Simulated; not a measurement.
# Al3GaN4: F on a N site

What does F on a N site do to the electrons of Al3GaN4 (P-43m host)? The defect is relaxed in a supercell and its densities are compared with the perfect crystal's.

Method: DFT PBE, scalar-relativistic, plane waves, PAW.

### 1 Starting point

Symmetry: P-43m, No. 215, cubic system. Conventional cell: a = 4.401 Å, b = 4.401 Å, c = 4.401 Å, α = 90.00°, β = 90.00°, γ = 90.00°. Around Al (site symmetry -42m) lie 4 N at 1.89 Å. Ga (site symmetry -43m) has 4 N at 1.95 Å in its first shell of neighbours. Around N (site symmetry 3m) lie 3 Al at 1.89 Å and 1 Ga at 1.95 Å.

As a file:

```cif
data_structure
_symmetry_space_group_name_H-M 'P 1'
_symmetry_Int_Tables_number 1
_cell_length_a 8.8029
_cell_length_b 8.8029
_cell_length_c 8.8029
_cell_angle_alpha 90.000
_cell_angle_beta 90.000
_cell_angle_gamma 90.000
_cell_volume 682.14
loop_
_atom_site_label
_atom_site_type_symbol
_atom_site_fract_x
_atom_site_fract_y
_atom_site_fract_z
_atom_site_occupancy
Al1 Al 0.25000 0.25000 0.00000 1
Al2 Al 0.25000 0.25000 0.50000 1
Al3 Al 0.25000 0.75000 0.00000 1
Al4 Al 0.25000 0.75000 0.50000 1
Al5 Al 0.75000 0.25000 0.00000 1
Al6 Al 0.75000 0.25000 0.50000 1
Al7 Al 0.75000 0.75000 0.00000 1
Al8 Al 0.75000 0.75000 0.50000 1
Al9 Al 0.25000 0.00000 0.25000 1
Al10 Al 0.25000 0.00000 0.75000 1
Al11 Al 0.25000 0.50000 0.25000 1
Al12 Al 0.25000 0.50000 0.75000 1
Al13 Al 0.75000 0.00000 0.25000 1
Al14 Al 0.75000 0.00000 0.75000 1
Al15 Al 0.75000 0.50000 0.25000 1
Al16 Al 0.75000 0.50000 0.75000 1
Al17 Al 0.00000 0.25000 0.25000 1
Al18 Al 0.00000 0.25000 0.75000 1
Al19 Al 0.00000 0.75000 0.25000 1
Al20 Al 0.00000 0.75000 0.75000 1
Al21 Al 0.50000 0.25000 0.25000 1
Al22 Al 0.50000 0.25000 0.75000 1
Al23 Al 0.50000 0.75000 0.25000 1
Al24 Al 0.50000 0.75000 0.75000 1
Ga1 Ga 0.00000 0.00000 0.00000 1
Ga2 Ga 0.00000 0.00000 0.50000 1
Ga3 Ga 0.00000 0.50000 0.00000 1
Ga4 Ga 0.00000 0.50000 0.50000 1
Ga5 Ga 0.50000 0.00000 0.00000 1
Ga6 Ga 0.50000 0.00000 0.50000 1
Ga7 Ga 0.50000 0.50000 0.00000 1
Ga8 Ga 0.50000 0.50000 0.50000 1
N1 N 0.37208 0.37208 0.12792 1
N2 N 0.37208 0.37208 0.62792 1
N3 N 0.37208 0.87208 0.12792 1
N4 N 0.37208 0.87208 0.62792 1
N5 N 0.87208 0.37208 0.12792 1
N6 N 0.87208 0.37208 0.62792 1
N7 N 0.87208 0.87208 0.12792 1
N8 N 0.87208 0.87208 0.62792 1
N9 N 0.37208 0.12792 0.37208 1
N10 N 0.37208 0.12792 0.87208 1
N11 N 0.37208 0.62792 0.37208 1
N12 N 0.37208 0.62792 0.87208 1
N13 N 0.87208 0.12792 0.37208 1
N14 N 0.87208 0.12792 0.87208 1
N15 N 0.87208 0.62792 0.37208 1
N16 N 0.87208 0.62792 0.87208 1
N17 N 0.12792 0.37208 0.37208 1
N18 N 0.12792 0.37208 0.87208 1
N19 N 0.12792 0.87208 0.37208 1
N20 N 0.12792 0.87208 0.87208 1
N21 N 0.62792 0.37208 0.37208 1
N22 N 0.62792 0.37208 0.87208 1
N23 N 0.62792 0.87208 0.37208 1
N24 N 0.62792 0.87208 0.87208 1
N25 N 0.12792 0.12792 0.12792 1
N26 N 0.12792 0.12792 0.62792 1
N27 N 0.12792 0.62792 0.12792 1
N28 N 0.12792 0.62792 0.62792 1
N29 N 0.62792 0.12792 0.12792 1
N30 N 0.62792 0.12792 0.62792 1
N31 N 0.62792 0.62792 0.12792 1
N32 N 0.62792 0.62792 0.62792 1
```

The runs take a perfect supercell of 64 atoms; the defect goes to fractional position (0.372, 0.372, 0.128).

### 2 The perfect supercell

input.yaml reads:

```yaml
crystal:
  lattice:
    - [8.802877, 0.0, 0.0]
    - [0.0, 8.802877, 0.0]
    - [0.0, 0.0, 8.802877]
  atoms:
    - { symbol: Al, position: [0.25, 0.25, 0.0] }
    - { symbol: Al, position: [0.25, 0.25, 0.5] }
    - { symbol: Al, position: [0.25, 0.75, 0.0] }
    - { symbol: Al, position: [0.25, 0.75, 0.5] }
    - { symbol: Al, position: [0.75, 0.25, 0.0] }
    - { symbol: Al, position: [0.75, 0.25, 0.5] }
    - { symbol: Al, position: [0.75, 0.75, 0.0] }
    - { symbol: Al, position: [0.75, 0.75, 0.5] }
    - { symbol: Al, position: [0.25, 0.0, 0.25] }
    - { symbol: Al, position: [0.25, 0.0, 0.75] }
    - { symbol: Al, position: [0.25, 0.5, 0.25] }
    - { symbol: Al, position: [0.25, 0.5, 0.75] }
    - { symbol: Al, position: [0.75, 0.0, 0.25] }
    - { symbol: Al, position: [0.75, 0.0, 0.75] }
    - { symbol: Al, position: [0.75, 0.5, 0.25] }
    - { symbol: Al, position: [0.75, 0.5, 0.75] }
    - { symbol: Al, position: [0.0, 0.25, 0.25] }
    - { symbol: Al, position: [0.0, 0.25, 0.75] }
    - { symbol: Al, position: [0.0, 0.75, 0.25] }
    - { symbol: Al, position: [0.0, 0.75, 0.75] }
    - { symbol: Al, position: [0.5, 0.25, 0.25] }
    - { symbol: Al, position: [0.5, 0.25, 0.75] }
    - { symbol: Al, position: [0.5, 0.75, 0.25] }
    - { symbol: Al, position: [0.5, 0.75, 0.75] }
    - { symbol: Ga, position: [0.0, 0.0, 0.0] }
    - { symbol: Ga, position: [0.0, 0.0, 0.5] }
    - { symbol: Ga, position: [0.0, 0.5, 0.0] }
    - { symbol: Ga, position: [0.0, 0.5, 0.5] }
    - { symbol: Ga, position: [0.5, 0.0, 0.0] }
    - { symbol: Ga, position: [0.5, 0.0, 0.5] }
    - { symbol: Ga, position: [0.5, 0.5, 0.0] }
    - { symbol: Ga, position: [0.5, 0.5, 0.5] }
    - { symbol: "N", position: [0.372082, 0.372082, 0.127918] }
    - { symbol: "N", position: [0.372082, 0.372082, 0.627918] }
    - { symbol: "N", position: [0.372082, 0.872082, 0.127918] }
    - { symbol: "N", position: [0.372082, 0.872082, 0.627918] }
    - { symbol: "N", position: [0.872082, 0.372082, 0.127918] }
    - { symbol: "N", position: [0.872082, 0.372082, 0.627918] }
    - { symbol: "N", position: [0.872082, 0.872082, 0.127918] }
    - { symbol: "N", position: [0.872082, 0.872082, 0.627918] }
    - { symbol: "N", position: [0.372082, 0.127918, 0.372082] }
    - { symbol: "N", position: [0.372082, 0.127918, 0.872082] }
    - { symbol: "N", position: [0.372082, 0.627918, 0.372082] }
    - { symbol: "N", position: [0.372082, 0.627918, 0.872082] }
    - { symbol: "N", position: [0.872082, 0.127918, 0.372082] }
    - { symbol: "N", position: [0.872082, 0.127918, 0.872082] }
    - { symbol: "N", position: [0.872082, 0.627918, 0.372082] }
    - { symbol: "N", position: [0.872082, 0.627918, 0.872082] }
    - { symbol: "N", position: [0.127918, 0.372082, 0.372082] }
    - { symbol: "N", position: [0.127918, 0.372082, 0.872082] }
    - { symbol: "N", position: [0.127918, 0.872082, 0.372082] }
    - { symbol: "N", position: [0.127918, 0.872082, 0.872082] }
    - { symbol: "N", position: [0.627918, 0.372082, 0.372082] }
    - { symbol: "N", position: [0.627918, 0.372082, 0.872082] }
    - { symbol: "N", position: [0.627918, 0.872082, 0.372082] }
    - { symbol: "N", position: [0.627918, 0.872082, 0.872082] }
    - { symbol: "N", position: [0.127918, 0.127918, 0.127918] }
    - { symbol: "N", position: [0.127918, 0.127918, 0.627918] }
    - { symbol: "N", position: [0.127918, 0.627918, 0.127918] }
    - { symbol: "N", position: [0.127918, 0.627918, 0.627918] }
    - { symbol: "N", position: [0.627918, 0.127918, 0.127918] }
    - { symbol: "N", position: [0.627918, 0.127918, 0.627918] }
    - { symbol: "N", position: [0.627918, 0.627918, 0.127918] }
    - { symbol: "N", position: [0.627918, 0.627918, 0.627918] }
basis:
  ecutwfc: 420
  fft_grid_basis: typed
kpoints:
  mp_grid: { grid: [2, 2, 2] }
hamiltonian:
  xc: pbe
  pseudopotentials: { kind: paw }
scf:
  occupations: { method: gaussian, width: 0.05 }
output:
  forces: true
  stress: false
  eigenvalues: true
  bader: false
  write_density: true
  volumetric_format: npy
```

Launch:

```console
> dft run input.yaml --threads 8 --pin off --max-ram 16384MiB --backend cpu --events-out ev --progress --plain --runs-dir out
```

Log, shortened:

```text
Warning: RAYON_NUM_THREADS=8 ignored (pool sized by the plan → 8); use --threads N
[...]
Pseudopotentials: kind: paw
Pseudopotential: Al, paw, valence charge 3, recommended cutoff 420 eV (normal), Al.paw
Pseudopotential: Ga, paw, valence charge 13, recommended cutoff 420 eV (normal), Ga.paw
Pseudopotential: N, paw, valence charge 5, recommended cutoff 420 eV (normal), N.paw
Functional definition: PBE
[...]
Crystal: 64 atoms, lattice volume = 682.141 Å³
Basis set: ecut = 420 eV, 13301 PW (Γ), exchange–correlation on 120×120×120 points (8 copies of the dense FFT grid, shifted against one another)
Bands: 232, of which v1, the nominal top of the filled ones, is band 168 counted from 1 (167 counted from 0)
[...]
SCF iter   7: F=-55523.973960 eV  HF=-55523.973960 eV  |F-HF|=9.44e-9  |Δ(HF+E_count)|=   2.05e-8  Δρ=2.91e-6  dr2=3.17e-8  ethr=2.98e-11  ⟨swp⟩=9.0  Hψ=2941  notcnv=0
[...]
SCF converged after 7 iterations
Free energy (F): -55523.973960 eV
[...]
E sigma→0 (E₀):  -55523.973960 eV
Fermi energy:    9.389145 eV
[...]
--- Forces (eV/Å), atoms counted from 1 ---
  atom   1  Al    -0.00000000     0.00000000     0.00000000
  atom   2  Al    -0.00000000     0.00000000     0.00000000
  atom   3  Al    -0.00000000     0.00000000    -0.00000000
  atom   4  Al    -0.00000000     0.00000000    -0.00000000
  atom   5  Al    -0.00000000     0.00000000    -0.00000000
  atom   6  Al     0.00000000     0.00000000    -0.00000000
  atom   7  Al    -0.00000000     0.00000000     0.00000000
  atom   8  Al    -0.00000000     0.00000000    -0.00000000
[...]
--- Band table (eV) ---
[...]
```

Run time: 2 s. Hardware: 8 threads of AMD EPYC 9R45 (Zen 5), shared host; peak memory 3.1 GiB.

(Part 1 of 4 ends here.)
